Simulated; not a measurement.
# C₃H₁₆BNSi₃: single points with varied inputs

Aim: run C₃H₁₆BNSi₃ under a spread of inputs, and see what each costs and gives.

Computed with an electronic-structure code, Gaussian basis. Level: the settings change from run to run.

### Step 1. The molecule

The structure was relaxed beforehand with PBE0-D4 in a triple-zeta def2 set.

SMILES `BN([SiH2][SiH3])[Si](C)(C)C`, 24 atoms, charge 0, spin multiplicity 1.

Atoms are counted from 1 here; the program's logs count them from 0.

Bond lengths: B1–N2 1.405 Å, B1–H9 1.198 Å, B1–H10 1.204 Å, N2–Si3 1.759 Å, N2–Si5 1.772 Å, Si3–Si4 2.341 Å, Si3–H11 1.491 Å, Si3–H12 1.486 Å, Si4–H13 1.488 Å, Si4–H14 1.489 Å, Si4–H15 1.489 Å, Si5–C6 1.863 Å, Si5–C7 1.868 Å, Si5–C8 1.870 Å, C6–H16 1.092 Å, C6–H17 1.094 Å, C6–H18 1.092 Å, C7–H19 1.093 Å and more. Angles: N2–B1–H9 121.3°, N2–B1–H10 119.2°, H9–B1–H10 119.5°, B1–N2–Si3 115.6°, B1–N2–Si5 124.0°, Si3–N2–Si5 120.4°, N2–Si3–Si4 111.0°, N2–Si3–H11 108.5°, N2–Si3–H12 110.1°, Si4–Si3–H11 108.9°, Si4–Si3–H12 110.7°, H11–Si3–H12 107.6°, Si3–Si4–H13 110.4°, Si3–Si4–H14 110.8°, Si3–Si4–H15 109.9°, H13–Si4–H14 108.8°, H13–Si4–H15 108.4°, H14–Si4–H15 108.5° and more.

### Step 2. CCSD/pcseg-2

Set apart from the defaults: the search for lower states set to light.

Contents of in.yaml:

```yaml
crystal:
  periodic: [false, false, false]
  atoms:
    - {symbol: B, position_ang: [0.180246, -1.017416, -1.966951]}
    - {symbol: N, position_ang: [-0.223372, -0.575677, -0.695229]}
    - {symbol: Si, position_ang: [-0.740291, -1.836136, 0.417173]}
    - {symbol: Si, position_ang: [1.099682, -3.002072, 1.274613]}
    - {symbol: Si, position_ang: [-0.199812, 1.120145, -0.182267]}
    - {symbol: C, position_ang: [0.637152, 2.172471, -1.472351]}
    - {symbol: C, position_ang: [-1.962040, 1.688523, 0.066461]}
    - {symbol: C, position_ang: [0.745096, 1.219806, 1.428263]}
    - {symbol: H, position_ang: [0.560511, -0.246625, -2.801086]}
    - {symbol: H, position_ang: [0.143814, -2.194101, -2.219346]}
    - {symbol: H, position_ang: [-1.475771, -1.198196, 1.546329]}
    - {symbol: H, position_ang: [-1.679370, -2.764206, -0.264961]}
    - {symbol: H, position_ang: [1.885268, -3.614189, 0.169191]}
    - {symbol: H, position_ang: [0.657740, -4.079004, 2.203135]}
    - {symbol: H, position_ang: [1.987332, -2.068387, 2.021134]}
    - {symbol: H, position_ang: [0.095568, 2.167345, -2.420172]}
    - {symbol: H, position_ang: [0.680387, 3.205423, -1.114229]}
    - {symbol: H, position_ang: [1.659197, 1.840173, -1.666784]}
    - {symbol: H, position_ang: [-2.525453, 1.624375, -0.868027]}
    - {symbol: H, position_ang: [-2.479243, 1.082951, 0.814548]}
    - {symbol: H, position_ang: [-1.987775, 2.728423, 0.403931]}
    - {symbol: H, position_ang: [1.774720, 0.875467, 1.301460]}
    - {symbol: H, position_ang: [0.778783, 2.253297, 1.784372]}
    - {symbol: H, position_ang: [0.282629, 0.617210, 2.214095]}
basis:
  gaussian: {orbitals: pcseg-2}
hamiltonian: {xc: {name: HF}}
correlation: {method: ccsd}
scf: {lower_state_search: light}
```

Launch:

```console
$ dft run in.yaml --threads 4 --pin off --events-out ev --progress --plain --max-ram 41984MiB --backend cuda --devices 0, --max-vram 37GiB
```

The log of the run:

```text
Functional definition: HF
  name "HF"
  cite "Fock, Z. Phys. 61, 126 (1930) doi:10.1007/BF01340294"
  parent pbe
  exchange = exact_x
  correlation = 0
2790 factors; integrals over basis functions are off by at most 1.1e-3 eV
mean field evaluation 1: about -29081.9543 eV, gradient 5.4e1 eV
mean field evaluation 2: about -29082.4014 eV, gradient 5.4e1 eV
mean field evaluation 4: about -29090.3263 eV, gradient 7.1e0 eV
mean field evaluation 8: about -29090.4933 eV, gradient 3.6e-1 eV
mean field evaluation 16: about -29081.9554 eV, gradient 5.4e1 eV
mean field -29090.49384583 eV, -1069.0559305892 hartree, gradient 2.0e-6 eV, S^2 0.000000; 0 other end points of the search recorded, 0 dependent functions left out
20 core orbitals not correlated: weight in the atoms' cores, before any rotation towards them, 1.000 or more for the frozen orbitals, at most 0.000 for the correlated occupied ones
reference -29090.49384583 eV, -1069.0559305892 hartree; 24, 24 occupied and 432, 432 virtual orbitals, 2790 factors
second order -32.86791850 eV of doubles, -0.00000000 eV of singles
cycle   1  -34.63940374 eV  change    -1.8e0 eV  update   1.3e-1
cycle   2  -35.57305905 eV  change   -9.3e-1 eV  update   3.7e-2
cycle   3  -35.71847899 eV  change   -1.5e-1 eV  update   1.7e-2
cycle   4  -35.70742346 eV  change    1.1e-2 eV  update   4.8e-3
cycle   5  -35.70610061 eV  change    1.3e-3 eV  update   2.4e-3
cycle   6  -35.70599301 eV  change    1.1e-4 eV  update   7.9e-4
cycle   7  -35.70584965 eV  change    1.4e-4 eV  update   2.8e-4
cycle   8  -35.70595714 eV  change   -1.1e-4 eV  update   9.9e-5
cycle   9  -35.70598291 eV  change   -2.6e-5 eV  update   3.0e-5
Total energy: -29126.19982874 eV, -1070.3681012588 hartree
```

Wall time 19 s (1 × H100 (card shared with other runs) with 4 threads of AMD EPYC 7R13, shared host); peak host memory 1 GiB.

T1 0.011.

### Step 3. r2SCAN0/aug-pcseg-2

This run has multiplicity 3, atoms shaken by 0.15 Å, D3(BJ) dispersion.

Contents of in.yaml:

```yaml
crystal:
  periodic: [false, false, false]
  atoms:
    - {symbol: B, position_ang: [0.082822, -0.962589, -1.978589]}
    - {symbol: N, position_ang: [0.176390, -0.455097, -0.849086]}
    - {symbol: Si, position_ang: [-0.398581, -1.610766, 0.596779]}
    - {symbol: Si, position_ang: [1.107916, -3.042617, 1.274602]}
    - {symbol: Si, position_ang: [-0.177624, 1.127438, -0.158963]}
    - {symbol: C, position_ang: [0.805960, 2.361887, -1.596397]}
    - {symbol: C, position_ang: [-1.959326, 1.458755, 0.063974]}
    - {symbol: C, position_ang: [1.071773, 1.269353, 1.324578]}
    - {symbol: H, position_ang: [0.598005, -0.261500, -2.644141]}
    - {symbol: H, position_ang: [0.297901, -2.033784, -2.203962]}
    - {symbol: H, position_ang: [-1.671521, -1.325181, 1.651633]}
    - {symbol: H, position_ang: [-1.539301, -2.630179, -0.362385]}
    - {symbol: H, position_ang: [1.854140, -3.573858, 0.018612]}
    - {symbol: H, position_ang: [0.569673, -4.307288, 2.293585]}
    - {symbol: H, position_ang: [1.991003, -1.897388, 2.042969]}
    - {symbol: H, position_ang: [-0.050044, 2.057841, -2.449476]}
    - {symbol: H, position_ang: [0.744210, 3.291168, -1.263242]}
    - {symbol: H, position_ang: [1.674431, 1.679621, -1.687740]}
    - {symbol: H, position_ang: [-2.786048, 1.721350, -1.086197]}
    - {symbol: H, position_ang: [-2.509206, 1.025567, 0.416860]}
    - {symbol: H, position_ang: [-2.266751, 2.812410, 0.089094]}
    - {symbol: H, position_ang: [1.903401, 0.905346, 1.248271]}
    - {symbol: H, position_ang: [0.715377, 2.082404, 1.719870]}
    - {symbol: H, position_ang: [0.563297, 0.575414, 2.405386]}
basis:
  gaussian: {orbitals: aug-pcseg-2}
magnetization: {spin_polarized: true, initial_magnetization: 2}
hamiltonian: {xc: {name: r2SCAN0}, dispersion: d3bj}
```

Same command.

The log of the run (excerpt; [...] marks lines left out):

```text
Warning: the engine holds no damping parameters fitted to this dispersion correction and functional, so the run takes those fitted to r2scan0 beside the three-body term, which d3bj leaves out (hamiltonian.dispersion, under Limitations)
Functional definition: r2SCAN0
  name "r2SCAN0"
  cite "Bursch, Neugebauer, Ehlert & Grimme, J. Chem. Phys. 156, 134105 (2022) doi:10.1063/5.0086040"
  cite "Furness, Kaplan, Ning, Perdew & Sun, J. Phys. Chem. Lett. 11, 8208 (2020) doi:10.1021/acs.jpclett.0c02405"
  cite "Furness, Kaplan, Ning, Perdew & Sun, J. Phys. Chem. Lett. 11, 9248 (2020) doi:10.1021/acs.jpclett.0c03077"
  parent r2scan
[...]
3004 factors; their error is unknown
[...]
mean field -29152.74050408 eV, -1071.3434530878 hartree, gradient 2.9e-6 eV, S^2 2.038220; 10 other end points of the search recorded, 0 dependent functions left out
reference -29152.74055098 eV, -1071.3434548111 hartree; 45, 43 occupied and 703, 705 virtual orbitals, 3004 factors
Total energy: -29153.03497106 eV, -1071.3542745498 hartree
```

Run time: 45 s. Hardware: 1 × H100 (card shared with other runs) with 4 threads of AMD EPYC 7R13, shared host; peak host memory 1.8 GiB.

⟨S²⟩ 2.038.

### Step 4. B97/def2-SVP

Set apart from the defaults: charge +1, multiplicity 2, relativity set to scalar.

Contents of in.yaml:

```yaml
crystal:
  periodic: [false, false, false]
  atoms:
    - {symbol: B, position_ang: [0.180246, -1.017416, -1.966951]}
    - {symbol: N, position_ang: [-0.223372, -0.575677, -0.695229]}
    - {symbol: Si, position_ang: [-0.740291, -1.836136, 0.417173]}
    - {symbol: Si, position_ang: [1.099682, -3.002072, 1.274613]}
    - {symbol: Si, position_ang: [-0.199812, 1.120145, -0.182267]}
    - {symbol: C, position_ang: [0.637152, 2.172471, -1.472351]}
    - {symbol: C, position_ang: [-1.962040, 1.688523, 0.066461]}
    - {symbol: C, position_ang: [0.745096, 1.219806, 1.428263]}
    - {symbol: H, position_ang: [0.560511, -0.246625, -2.801086]}
    - {symbol: H, position_ang: [0.143814, -2.194101, -2.219346]}
    - {symbol: H, position_ang: [-1.475771, -1.198196, 1.546329]}
    - {symbol: H, position_ang: [-1.679370, -2.764206, -0.264961]}
    - {symbol: H, position_ang: [1.885268, -3.614189, 0.169191]}
    - {symbol: H, position_ang: [0.657740, -4.079004, 2.203135]}
    - {symbol: H, position_ang: [1.987332, -2.068387, 2.021134]}
    - {symbol: H, position_ang: [0.095568, 2.167345, -2.420172]}
    - {symbol: H, position_ang: [0.680387, 3.205423, -1.114229]}
    - {symbol: H, position_ang: [1.659197, 1.840173, -1.666784]}
    - {symbol: H, position_ang: [-2.525453, 1.624375, -0.868027]}
    - {symbol: H, position_ang: [-2.479243, 1.082951, 0.814548]}
    - {symbol: H, position_ang: [-1.987775, 2.728423, 0.403931]}
    - {symbol: H, position_ang: [1.774720, 0.875467, 1.301460]}
    - {symbol: H, position_ang: [0.778783, 2.253297, 1.784372]}
    - {symbol: H, position_ang: [0.282629, 0.617210, 2.214095]}
basis:
  gaussian: {orbitals: def2-SVP}
total_charge: 1
magnetization: {spin_polarized: true, initial_magnetization: 1}
hamiltonian: {xc: {name: B97}, pseudopotentials: {relativity: scalar}}
output: {forces: true}
```

Launch:

```console
$ dft run in.yaml --threads 4 --pin off --events-out ev --progress --plain --max-ram 41984MiB --backend cpu
```

The log of the run (excerpt; [...] marks lines left out):

```text
Functional definition: B97
  name "B97"
  cite "Becke, J. Chem. Phys. 107, 8554 (1997) doi:10.1063/1.475007"
[...]
      + integral(e_c_pw_opposite_spin*poly(b97_u_opposite, cos0, cos1, cos2))
2051 factors; integrals over basis functions are off by at most 1.2e-3 eV
[...]
mean field -29195.04762554 eV, -1072.8982111246 hartree, gradient 2.6e-5 eV, S^2 0.754334; 7 other end points of the search recorded, 0 dependent functions left out
[...]
reference -29195.04765970 eV, -1072.8982123801 hartree; 44, 43 occupied and 160, 161 virtual orbitals, 2051 factors
Total energy: -29195.04765970 eV, -1072.8982123801 hartree
Relativity: scalar
Atom 0 at     0.180246    -1.017416    -1.966951 Å, force     0.650544    -0.757738    -2.173108 eV/Å
Atom 1 at    -0.223372    -0.575677    -0.695229 Å, force    -0.545390    -0.111683     1.838120 eV/Å
[...]
Atom 14 at     1.987332    -2.068387     2.021134 Å, force    -0.202550     0.259028    -0.063561 eV/Å
Atom 15 at     0.095568     2.167345    -2.420172 Å, force    -0.169252     0.055186    -0.334194 eV/Å
Atom 16 at     0.680387     3.205423    -1.114229 Å, force     0.005758     0.303525     0.119212 eV/Å
Atom 17 at     1.659197     1.840173    -1.666784 Å, force     0.358959    -0.058343    -0.070740 eV/Å
Atom 18 at    -2.525453     1.624375    -0.868027 Å, force    -0.080339    -0.039560    -0.357920 eV/Å
Atom 19 at    -2.479243     1.082951     0.814548 Å, force    -0.129438    -0.218218     0.271709 eV/Å
Atom 20 at    -1.987775     2.728423     0.403931 Å, force     0.277590     0.336327     0.088456 eV/Å
Atom 21 at     1.774720     0.875467     1.301460 Å, force     0.329370    -0.098639    -0.178423 eV/Å
Atom 22 at     0.778783     2.253297     1.784372 Å, force    -0.091573     0.357192    -0.029901 eV/Å
Atom 23 at     0.282629     0.617210     2.214095 Å, force    -0.156584    -0.142095     0.291691 eV/Å
Dipole moment:    -0.100663    -0.189109     0.228520 e Å
```

It took 29 s on 4 threads of AMD EPYC 7R13, shared host; peak memory 1.3 GiB.

Largest force 2.392 eV/Å, ⟨S²⟩ 0.754.

### Step 5. PBE0-DH/def2-TZVPP

Set apart from the defaults: relativity set to scalar.

in.yaml, as its differences from that of step 4:

```diff
@@ -28,6 +28,3 @@
 basis:
-  gaussian: {orbitals: def2-SVP}
-total_charge: 1
-magnetization: {spin_polarized: true, initial_magnetization: 1}
-hamiltonian: {xc: {name: B97}, pseudopotentials: {relativity: scalar}}
-output: {forces: true}
+  gaussian: {orbitals: def2-TZVPP}
+hamiltonian: {xc: {name: PBE0-DH}, pseudopotentials: {relativity: scalar}}
```

Launch:

```console
$ dft run in.yaml --threads 4 --pin off --events-out ev --progress --plain --max-ram 41984MiB --backend cuda --devices 0, --max-vram 37GiB
```

The log of the run (excerpt; [...] marks lines left out):

```text
Functional definition: PBE0-DH
  name "PBE0-DH"
  cite "Brémond & Adamo, J. Chem. Phys. 135, 024106 (2011) doi:10.1063/1.3604569"
  cite "Perdew, Burke & Ernzerhof, Phys. Rev. Lett. 77, 3865 (1996) doi:10.1103/PhysRevLett.77.3865"
[...]
2872 factors; integrals over basis functions are off by at most 1.2e-3 eV
[...]
mean field -29200.36819088 eV, -1073.0937382944 hartree, gradient 5.5e-6 eV, S^2 0.000000; 0 other end points of the search recorded, 0 dependent functions left out
20 core orbitals not correlated: weight in the atoms' cores, before any rotation towards them, 1.000 or more for the frozen orbitals, at most 0.000 for the correlated occupied ones
reference -29200.36822412 eV, -1073.0937395161 hartree; 24, 24 occupied and 461, 461 virtual orbitals, 2872 factors
second order -41.26371837 eV of doubles, -0.00000000 eV of singles
Total energy: -29205.52618892 eV, -1073.2832912262 hartree
Relativity: scalar
```

Run time: 3.8 s. Hardware: 1 × H100 (card shared with other runs) with 4 threads of AMD EPYC 7R13, shared host; peak host memory 2.7 GiB.

### Step 6. PBEsol/def2-SVP

Set apart from the defaults: atoms shaken by 0.15 Å.

Contents of in.yaml:

```yaml
crystal:
  periodic: [false, false, false]
  atoms:
    - {symbol: B, position_ang: [-0.099818, -1.098956, -1.734241]}
    - {symbol: N, position_ang: [-0.213398, -0.634810, -0.544819]}
    - {symbol: Si, position_ang: [-0.717800, -1.708450, 0.414928]}
    - {symbol: Si, position_ang: [1.058900, -3.124128, 1.173558]}
    - {symbol: Si, position_ang: [-0.235944, 0.831463, 0.159058]}
    - {symbol: C, position_ang: [0.326570, 2.173133, -1.194233]}
    - {symbol: C, position_ang: [-1.780351, 1.696361, 0.134736]}
    - {symbol: C, position_ang: [0.875993, 1.264234, 1.381385]}
    - {symbol: H, position_ang: [0.440695, -0.161189, -2.947812]}
    - {symbol: H, position_ang: [0.191016, -2.125559, -2.316270]}
    - {symbol: H, position_ang: [-1.468008, -1.254935, 1.371264]}
    - {symbol: H, position_ang: [-1.503290, -2.793965, -0.163648]}
    - {symbol: H, position_ang: [1.921617, -3.711231, 0.607416]}
    - {symbol: H, position_ang: [0.957240, -4.321295, 2.366335]}
    - {symbol: H, position_ang: [1.926564, -2.107964, 1.902603]}
    - {symbol: H, position_ang: [0.449275, 2.090429, -2.318394]}
    - {symbol: H, position_ang: [0.876172, 3.161971, -1.153495]}
    - {symbol: H, position_ang: [1.673469, 1.847176, -1.597237]}
    - {symbol: H, position_ang: [-2.476126, 1.671478, -0.677452]}
    - {symbol: H, position_ang: [-2.540315, 0.753228, 0.694225]}
    - {symbol: H, position_ang: [-1.754161, 2.805109, 0.599331]}
    - {symbol: H, position_ang: [1.702225, 1.029591, 1.334699]}
    - {symbol: H, position_ang: [1.067333, 2.288676, 2.000236]}
    - {symbol: H, position_ang: [0.398944, 0.492289, 2.235423]}
basis:
  gaussian: {orbitals: def2-SVP}
hamiltonian: {xc: {name: PBEsol}}
output: {forces: true}
```

Launch:

```console
$ dft run in.yaml --threads 4 --pin off --events-out ev --progress --plain --max-ram 41984MiB --backend cpu
```

The log of the run (excerpt; [...] marks lines left out):

```text
Functional definition: PBEsol
  name "PBEsol"
  cite "Perdew et al., Phys. Rev. Lett. 100, 136406 (2008) doi:10.1103/PhysRevLett.100.136406"
  cite "Perdew, Burke & Ernzerhof, Phys. Rev. Lett. 77, 3865 (1996) doi:10.1103/PhysRevLett.77.3865"
  parent pbesol
[...]
2316 factors; their error is unknown
[...]
mean field -29059.65905673 eV, -1067.9227729906 hartree, gradient 5.4e-5 eV, S^2 0.000000; 0 other end points of the search recorded, 0 dependent functions left out
[...]
reference -29059.65911020 eV, -1067.9227749553 hartree; 44, 44 occupied and 160, 160 virtual orbitals, 2316 factors
Total energy: -29059.65911020 eV, -1067.9227749553 hartree
Atom 0 at    -0.099818    -1.098956    -1.734241 Å, force     3.866707     0.642528   -10.585925 eV/Å
Atom 1 at    -0.213398    -0.634810    -0.544819 Å, force     1.886209     4.707001    -1.053571 eV/Å
[...]
Atom 14 at     1.926564    -2.107964     1.902603 Å, force     0.010386     0.099171     0.157517 eV/Å
Atom 15 at     0.449275     2.090429    -2.318394 Å, force    -2.024078    -0.291201    -0.000096 eV/Å
Atom 16 at     0.876172     3.161971    -1.153495 Å, force    -1.134478     0.225322     1.262589 eV/Å
Atom 17 at     1.673469     1.847176    -1.597237 Å, force    -2.165448    -0.099213     1.647973 eV/Å
Atom 18 at    -2.476126     1.671478    -0.677452 Å, force     0.030699     0.281064    -1.910093 eV/Å
Atom 19 at    -2.540315     0.753228     0.694225 Å, force     1.191343     2.811507     0.025137 eV/Å
Atom 20 at    -1.754161     2.805109     0.599331 Å, force    -0.270574    -2.476420    -0.411500 eV/Å
Atom 21 at     1.702225     1.029591     1.334699 Å, force    16.414265    -5.446129    -1.657244 eV/Å
Atom 22 at     1.067333     2.288676     2.000236 Å, force    -1.487157    -1.676126    -1.625765 eV/Å
Atom 23 at     0.398944     0.492289     2.235423 Å, force     1.356002     1.574824    -0.888583 eV/Å
Dipole moment:    -0.245913     0.109158     0.388336 e Å
```

Wall time 3 s (4 threads of AMD EPYC 7R13, shared host); peak memory 0.37 GiB.

Largest force 17.373 eV/Å, dipole 2.27 D.

(Continued in part 2 of 2.)
